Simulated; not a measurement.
# C2H2BCl2F3O: single points with varied inputs, part 2 of 2

Gaussian basis; the settings change from run to run. Earlier steps stand in the parts before.

## 7. r2SCAN0/6-31++G**

Set apart from the defaults: unrestricted orbitals.

Input file in.yaml:

```yaml
crystal:
  periodic: [false, false, false]
  atoms:
    - {symbol: F, position_ang: [-2.410128, 0.682159, -0.660540]}
    - {symbol: C, position_ang: [-1.190030, 0.175764, -0.866846]}
    - {symbol: F, position_ang: [-1.273754, -1.154215, -0.786554]}
    - {symbol: F, position_ang: [-0.819231, 0.484050, -2.108505]}
    - {symbol: C, position_ang: [-0.235726, 0.735657, 0.168272]}
    - {symbol: O, position_ang: [1.048586, 0.211483, -0.037098]}
    - {symbol: B, position_ang: [1.626566, -0.740135, 0.712949]}
    - {symbol: Cl, position_ang: [3.211639, -1.291133, 0.237435]}
    - {symbol: Cl, position_ang: [0.864610, -1.416826, 2.142853]}
    - {symbol: H, position_ang: [-0.628909, 0.495121, 1.158032]}
    - {symbol: H, position_ang: [-0.193623, 1.818055, 0.040001]}
basis:
  gaussian: {orbitals: "6-31++G**"}
magnetization: {spin_polarized: true, initial_magnetization: 0}
hamiltonian: {xc: {name: r2SCAN0}}
output: {forces: true}
```

Started as:

```sh
$ dft run in.yaml --threads 4 --pin off --events-out ev --progress --plain --max-ram 66560MiB --backend cpu
```

Output (excerpt; [...] marks lines left out):

```text
Functional definition: r2SCAN0
  name "r2SCAN0"
  cite "Bursch, Neugebauer, Ehlert & Grimme, J. Chem. Phys. 156, 134105 (2022) doi:10.1063/5.0086040"
  cite "Furness, Kaplan, Ning, Perdew & Sun, J. Phys. Chem. Lett. 11, 8208 (2020) doi:10.1021/acs.jpclett.0c02405"
  cite "Furness, Kaplan, Ning, Perdew & Sun, J. Phys. Chem. Lett. 11, 9248 (2020) doi:10.1021/acs.jpclett.0c03077"
  parent r2scan
[...]
1622 factors; integrals over basis functions are off by at most 1.3e-3 eV
[...]
mean field -38019.96872300 eV, -1397.2080797100 hartree, gradient 6.2e-5 eV, S^2 0.000000; 0 other end points of the search recorded, 0 dependent functions left out
[...]
reference -38019.96875612 eV, -1397.2080809271 hartree; 44, 44 occupied and 147, 147 virtual orbitals, 1622 factors
Total energy: -38019.96875612 eV, -1397.2080809271 hartree
[...]
Atom 1 at    -1.190030     0.175764    -0.866846 Å, force     0.162113     0.059771     0.104479 eV/Å
Atom 2 at    -1.273754    -1.154215    -0.786554 Å, force     0.010570    -0.070122     0.009610 eV/Å
Atom 3 at    -0.819231     0.484050    -2.108505 Å, force     0.017214     0.009177    -0.055455 eV/Å
Atom 4 at    -0.235726     0.735657     0.168272 Å, force    -0.157489     0.104408     0.054036 eV/Å
Atom 5 at     1.048586     0.211483    -0.037098 Å, force    -0.010130    -0.068987     0.013687 eV/Å
Atom 6 at     1.626566    -0.740135     0.712949 Å, force     0.009099     0.024096    -0.061428 eV/Å
Atom 7 at     3.211639    -1.291133     0.237435 Å, force     0.023534     0.005919    -0.021589 eV/Å
Atom 8 at     0.864610    -1.416826     2.142853 Å, force    -0.031770    -0.007988     0.036733 eV/Å
Atom 9 at    -0.628909     0.495121     1.158032 Å, force     0.025115     0.016240    -0.087636 eV/Å
Atom 10 at    -0.193623     1.818055     0.040001 Å, force     0.012236    -0.099994    -0.003428 eV/Å
Dipole moment:    -0.099482     0.350532     0.266634 e Å
```

Wall time 13 s (4 threads of AMD EPYC 7R13, shared host); peak memory 1 GiB.

Largest force 0.202 eV/Å, dipole 2.17 D, ⟨S²⟩ 0.000.

## 8. PBE0-DH/def2-TZVPD

This run has high accuracy.

in.yaml: that of step 7 with these lines changed.

```diff
@@ -15,5 +15,5 @@
 basis:
-  gaussian: {orbitals: "6-31++G**"}
-magnetization: {spin_polarized: true, initial_magnetization: 0}
-hamiltonian: {xc: {name: r2SCAN0}}
+  gaussian: {orbitals: def2-TZVPD}
+hamiltonian: {xc: {name: PBE0-DH}}
+accuracy: high
 output: {forces: true}
```

Started as:

```sh
$ dft run in.yaml --threads 4 --pin off --events-out ev --progress --plain --max-ram 66560MiB --backend cuda --devices 0, --max-vram 37GiB
```

Output (excerpt; [...] marks lines left out):

```text
Functional definition: PBE0-DH
  name "PBE0-DH"
  cite "Brémond & Adamo, J. Chem. Phys. 135, 024106 (2011) doi:10.1063/1.3604569"
  cite "Perdew, Burke & Ernzerhof, Phys. Rev. Lett. 77, 3865 (1996) doi:10.1103/PhysRevLett.77.3865"
[...]
6086 factors; integrals over basis functions are off by at most 3.0e-8 eV
[...]
mean field -38006.41082312 eV, -1396.7098360790 hartree, gradient 3.7e-8 eV, S^2 0.000000; 0 other end points of the search recorded, 0 dependent functions left out
17 core orbitals not correlated: weight in the atoms' cores, before any rotation towards them, 1.000 or more for the frozen orbitals, at most 0.000 for the correlated occupied ones
reference -38006.41082687 eV, -1396.7098362168 hartree; 27, 27 occupied and 337, 337 virtual orbitals, 6086 factors
second order -58.14888811 eV of doubles, -0.00000000 eV of singles
[...]
Atom 1 at    -1.190030     0.175764    -0.866846 Å, force    -0.093374    -0.063588    -0.115139 eV/Å
Atom 2 at    -1.273754    -1.154215    -0.786554 Å, force     0.010921     0.381536    -0.036185 eV/Å
Atom 3 at    -0.819231     0.484050    -2.108505 Å, force    -0.124598    -0.095138     0.348933 eV/Å
Atom 4 at    -0.235726     0.735657     0.168272 Å, force     0.010138    -0.033721    -0.019234 eV/Å
Atom 5 at     1.048586     0.211483    -0.037098 Å, force    -0.104175    -0.054098     0.093647 eV/Å
Atom 6 at     1.626566    -0.740135     0.712949 Å, force    -0.031485     0.040249    -0.027249 eV/Å
Atom 7 at     3.211639    -1.291133     0.237435 Å, force    -0.105311     0.036924     0.035558 eV/Å
Atom 8 at     0.864610    -1.416826     2.142853 Å, force     0.055564     0.049488    -0.097685 eV/Å
Atom 9 at    -0.628909     0.495121     1.158032 Å, force     0.040548     0.018271    -0.116071 eV/Å
Atom 10 at    -0.193623     1.818055     0.040001 Å, force    -0.002960    -0.127384     0.005652 eV/Å
Dipole moment:    -0.073141     0.317332     0.262531 e Å
```

It took 25 s on 1 × H100 (card shared with other runs) with 4 threads of AMD EPYC 7R13, shared host; peak host memory 5.4 GiB.

Largest force 0.384 eV/Å, dipole 2.01 D.

## 9. B3LYP5/x2c-TZVPPall

This run has multiplicity 3.

in.yaml: that of step 8 with these lines changed.

```diff
@@ -15,5 +15,5 @@
 basis:
-  gaussian: {orbitals: def2-TZVPD}
-hamiltonian: {xc: {name: PBE0-DH}}
-accuracy: high
+  gaussian: {orbitals: x2c-TZVPPall}
+magnetization: {spin_polarized: true, initial_magnetization: 2}
+hamiltonian: {xc: {name: B3LYP5}}
 output: {forces: true}
```

Same command.

Output (excerpt; [...] marks lines left out):

```text
Functional definition: B3LYP5
  name "B3LYP5"
  cite "Stephens, Devlin, Chabalowski & Frisch, J. Phys. Chem. 98, 11623 (1994) doi:10.1021/j100096a001"
  cite "Becke, Phys. Rev. A 38, 3098 (1988) doi:10.1103/PhysRevA.38.3098"
  cite "Lee, Yang & Parr, Phys. Rev. B 37, 785 (1988) doi:10.1103/PhysRevB.37.785"
  cite "Vosko, Wilk & Nusair, Can. J. Phys. 58, 1200 (1980) doi:10.1139/p80-159"
[...]
1861 factors; their error is unknown
[...]
mean field -38108.00140784 eV, -1400.4432212069 hartree, gradient 1.2e-5 eV, S^2 2.006828; 7 other end points of the search recorded, 0 dependent functions left out
[...]
reference -38108.00167518 eV, -1400.4432310315 hartree; 45, 43 occupied and 284, 286 virtual orbitals, 1861 factors
Total energy: -38108.00167518 eV, -1400.4432310315 hartree
Relativity: scalar
Atom 0 at    -2.410128     0.682159    -0.660540 Å, force    -0.479880     0.208973     0.071364 eV/Å
Atom 1 at    -1.190030     0.175764    -0.866846 Å, force     0.023116    -0.157251    -0.039983 eV/Å
Atom 2 at    -1.273754    -1.154215    -0.786554 Å, force    -0.064273    -0.363264     0.049640 eV/Å
Atom 3 at    -0.819231     0.484050    -2.108505 Å, force     0.126986     0.147255    -0.359718 eV/Å
Atom 4 at    -0.235726     0.735657     0.168272 Å, force     0.900545     0.136032     0.293375 eV/Å
Atom 5 at     1.048586     0.211483    -0.037098 Å, force    -2.146435     2.788687    -2.294968 eV/Å
Atom 6 at     1.626566    -0.740135     0.712949 Å, force     0.602573    -1.340550     1.433917 eV/Å
Atom 7 at     3.211639    -1.291133     0.237435 Å, force     1.362822    -0.616763    -0.113865 eV/Å
Atom 8 at     0.864610    -1.416826     2.142853 Å, force    -0.218972    -0.858442     1.056698 eV/Å
Atom 9 at    -0.628909     0.495121     1.158032 Å, force    -0.049829     0.012637    -0.010345 eV/Å
Atom 10 at    -0.193623     1.818055     0.040001 Å, force    -0.056652     0.042685    -0.086114 eV/Å
Dipole moment:     0.011405     0.236397     0.242873 e Å
```

It took 17 s on 1 × H100 (card shared with other runs) with 4 threads of AMD EPYC 7R13, shared host; peak host memory 1 GiB.

Largest force 4.201 eV/Å, dipole 1.63 D, ⟨S²⟩ 2.007.

## 10. PBE0-DH/pcseg-2

Options: coordinates scaled by 1.05.

Input file in.yaml:

```yaml
crystal:
  periodic: [false, false, false]
  atoms:
    - {symbol: F, position_ang: [-2.530635, 0.716267, -0.693567]}
    - {symbol: C, position_ang: [-1.249532, 0.184553, -0.910188]}
    - {symbol: F, position_ang: [-1.337442, -1.211925, -0.825882]}
    - {symbol: F, position_ang: [-0.860193, 0.508253, -2.213930]}
    - {symbol: C, position_ang: [-0.247512, 0.772440, 0.176686]}
    - {symbol: O, position_ang: [1.101015, 0.222057, -0.038952]}
    - {symbol: B, position_ang: [1.707895, -0.777142, 0.748596]}
    - {symbol: Cl, position_ang: [3.372221, -1.355690, 0.249307]}
    - {symbol: Cl, position_ang: [0.907840, -1.487667, 2.249995]}
    - {symbol: H, position_ang: [-0.660354, 0.519877, 1.215934]}
    - {symbol: H, position_ang: [-0.203304, 1.908957, 0.042001]}
basis:
  gaussian: {orbitals: pcseg-2}
hamiltonian: {xc: {name: PBE0-DH}}
output: {forces: true}
```

Launched as before.

Output (excerpt; [...] marks lines left out):

```text
Functional definition: PBE0-DH
  name "PBE0-DH"
  cite "Brémond & Adamo, J. Chem. Phys. 135, 024106 (2011) doi:10.1063/1.3604569"
  cite "Perdew, Burke & Ernzerhof, Phys. Rev. Lett. 77, 3865 (1996) doi:10.1103/PhysRevLett.77.3865"
[...]
1896 factors; integrals over basis functions are off by at most 1.2e-3 eV
[...]
mean field -38005.10624510 eV, -1396.6618937213 hartree, gradient 7.5e-6 eV, S^2 0.000000; 0 other end points of the search recorded, 0 dependent functions left out
17 core orbitals not correlated: weight in the atoms' cores, before any rotation towards them, 1.000 or more for the frozen orbitals, at most 0.000 for the correlated occupied ones
reference -38005.10626637 eV, -1396.6618945029 hartree; 27, 27 occupied and 262, 262 virtual orbitals, 1896 factors
second order -57.33880645 eV of doubles, -0.00000000 eV of singles
[...]
Atom 1 at    -1.249532     0.184553    -0.910188 Å, force    -0.430138    -0.414780    -0.654993 eV/Å
Atom 2 at    -1.337442    -1.211925    -0.825882 Å, force     0.123319     3.288884    -0.270826 eV/Å
Atom 3 at    -0.860193     0.508253    -2.213930 Å, force    -1.031547    -0.809663     3.065313 eV/Å
Atom 4 at    -0.247512     0.772440     0.176686 Å, force     0.044872    -0.310984    -0.062480 eV/Å
Atom 5 at     1.101015     0.222057    -0.038952 Å, force    -0.745329    -1.171399     1.713308 eV/Å
Atom 6 at     1.707895    -0.777142     0.748596 Å, force    -0.497267     0.706883    -0.518382 eV/Å
Atom 7 at     3.372221    -1.355690     0.249307 Å, force    -2.066681     0.735592     0.613688 eV/Å
Atom 8 at     0.907840    -1.487667     2.249995 Å, force     0.914767     0.847971    -1.753345 eV/Å
Atom 9 at    -0.660354     0.519877     1.215934 Å, force     0.686967     0.284846    -1.682211 eV/Å
Atom 10 at    -0.203304     1.908957     0.042001 Å, force     0.036273    -1.877536     0.117623 eV/Å
Dipole moment:    -0.066222     0.371088     0.308332 e Å
```

Run time: 9.5 s. Hardware: 1 × H100 (card shared with other runs) with 4 threads of AMD EPYC 7R13, shared host; peak host memory 1.7 GiB.

Largest force 3.334 eV/Å, dipole 2.34 D.

## 11. All runs side by side

```csv
level,charge,multiplicity,geometry,functions,energy (eV),time
r2SCAN0/STO-3G,0,1,"relaxed, point charge",55,-37573.094,1.8 s
wB97X-V/6-31++G**,0,3,relaxed,191,-38014.152,2 min
PBEsol/def2-TZVP,0,1,relaxed,303,-37932.957,3.8 s
B2PLYP/def2-SVP,0,1,relaxed,144,-37993.285,25 s
r2SCAN0/def2-TZVPD,0,1,"shaken, point charge",381,-38026.598,20 s
r2SCAN0/6-31++G**,0,1,relaxed,191,-38019.969,13 s
PBE0-DH/def2-TZVPD,0,1,relaxed,381,-38013.679,25 s
B3LYP5/x2c-TZVPPall,0,3,relaxed,329,-38108.002,17 s
PBE0-DH/pcseg-2,0,1,scaled,306,-38012.274,9.5 s
```

## 12. Results

The summary covers parts 1 to 2.

| quantity | value |
| --- | --- |
| runs | 9 |
| quickest | r2SCAN0/STO-3G, 1.8 s |
| slowest | wB97X-V/6-31++G**, 2 min |
| spread of total energies, same state and geometry | 87.0 eV |
| dipole, same state and geometry | 1.98 to 2.17 D |

**Reading.** wB97X-V/6-31++G** took 66 times as long as r2SCAN0/STO-3G. The jobs differ in tasks and options as well as level. At the PBE0-D4/def2-TZVP geometry and in the same state, runs without warnings or point charges leave forces up to 0.38 eV/Å (PBE0-DH/def2-TZVPD), against 3.3 eV/Å where the atoms were moved. At that geometry and state the dipole changes by 9 % between the lowest and highest value.
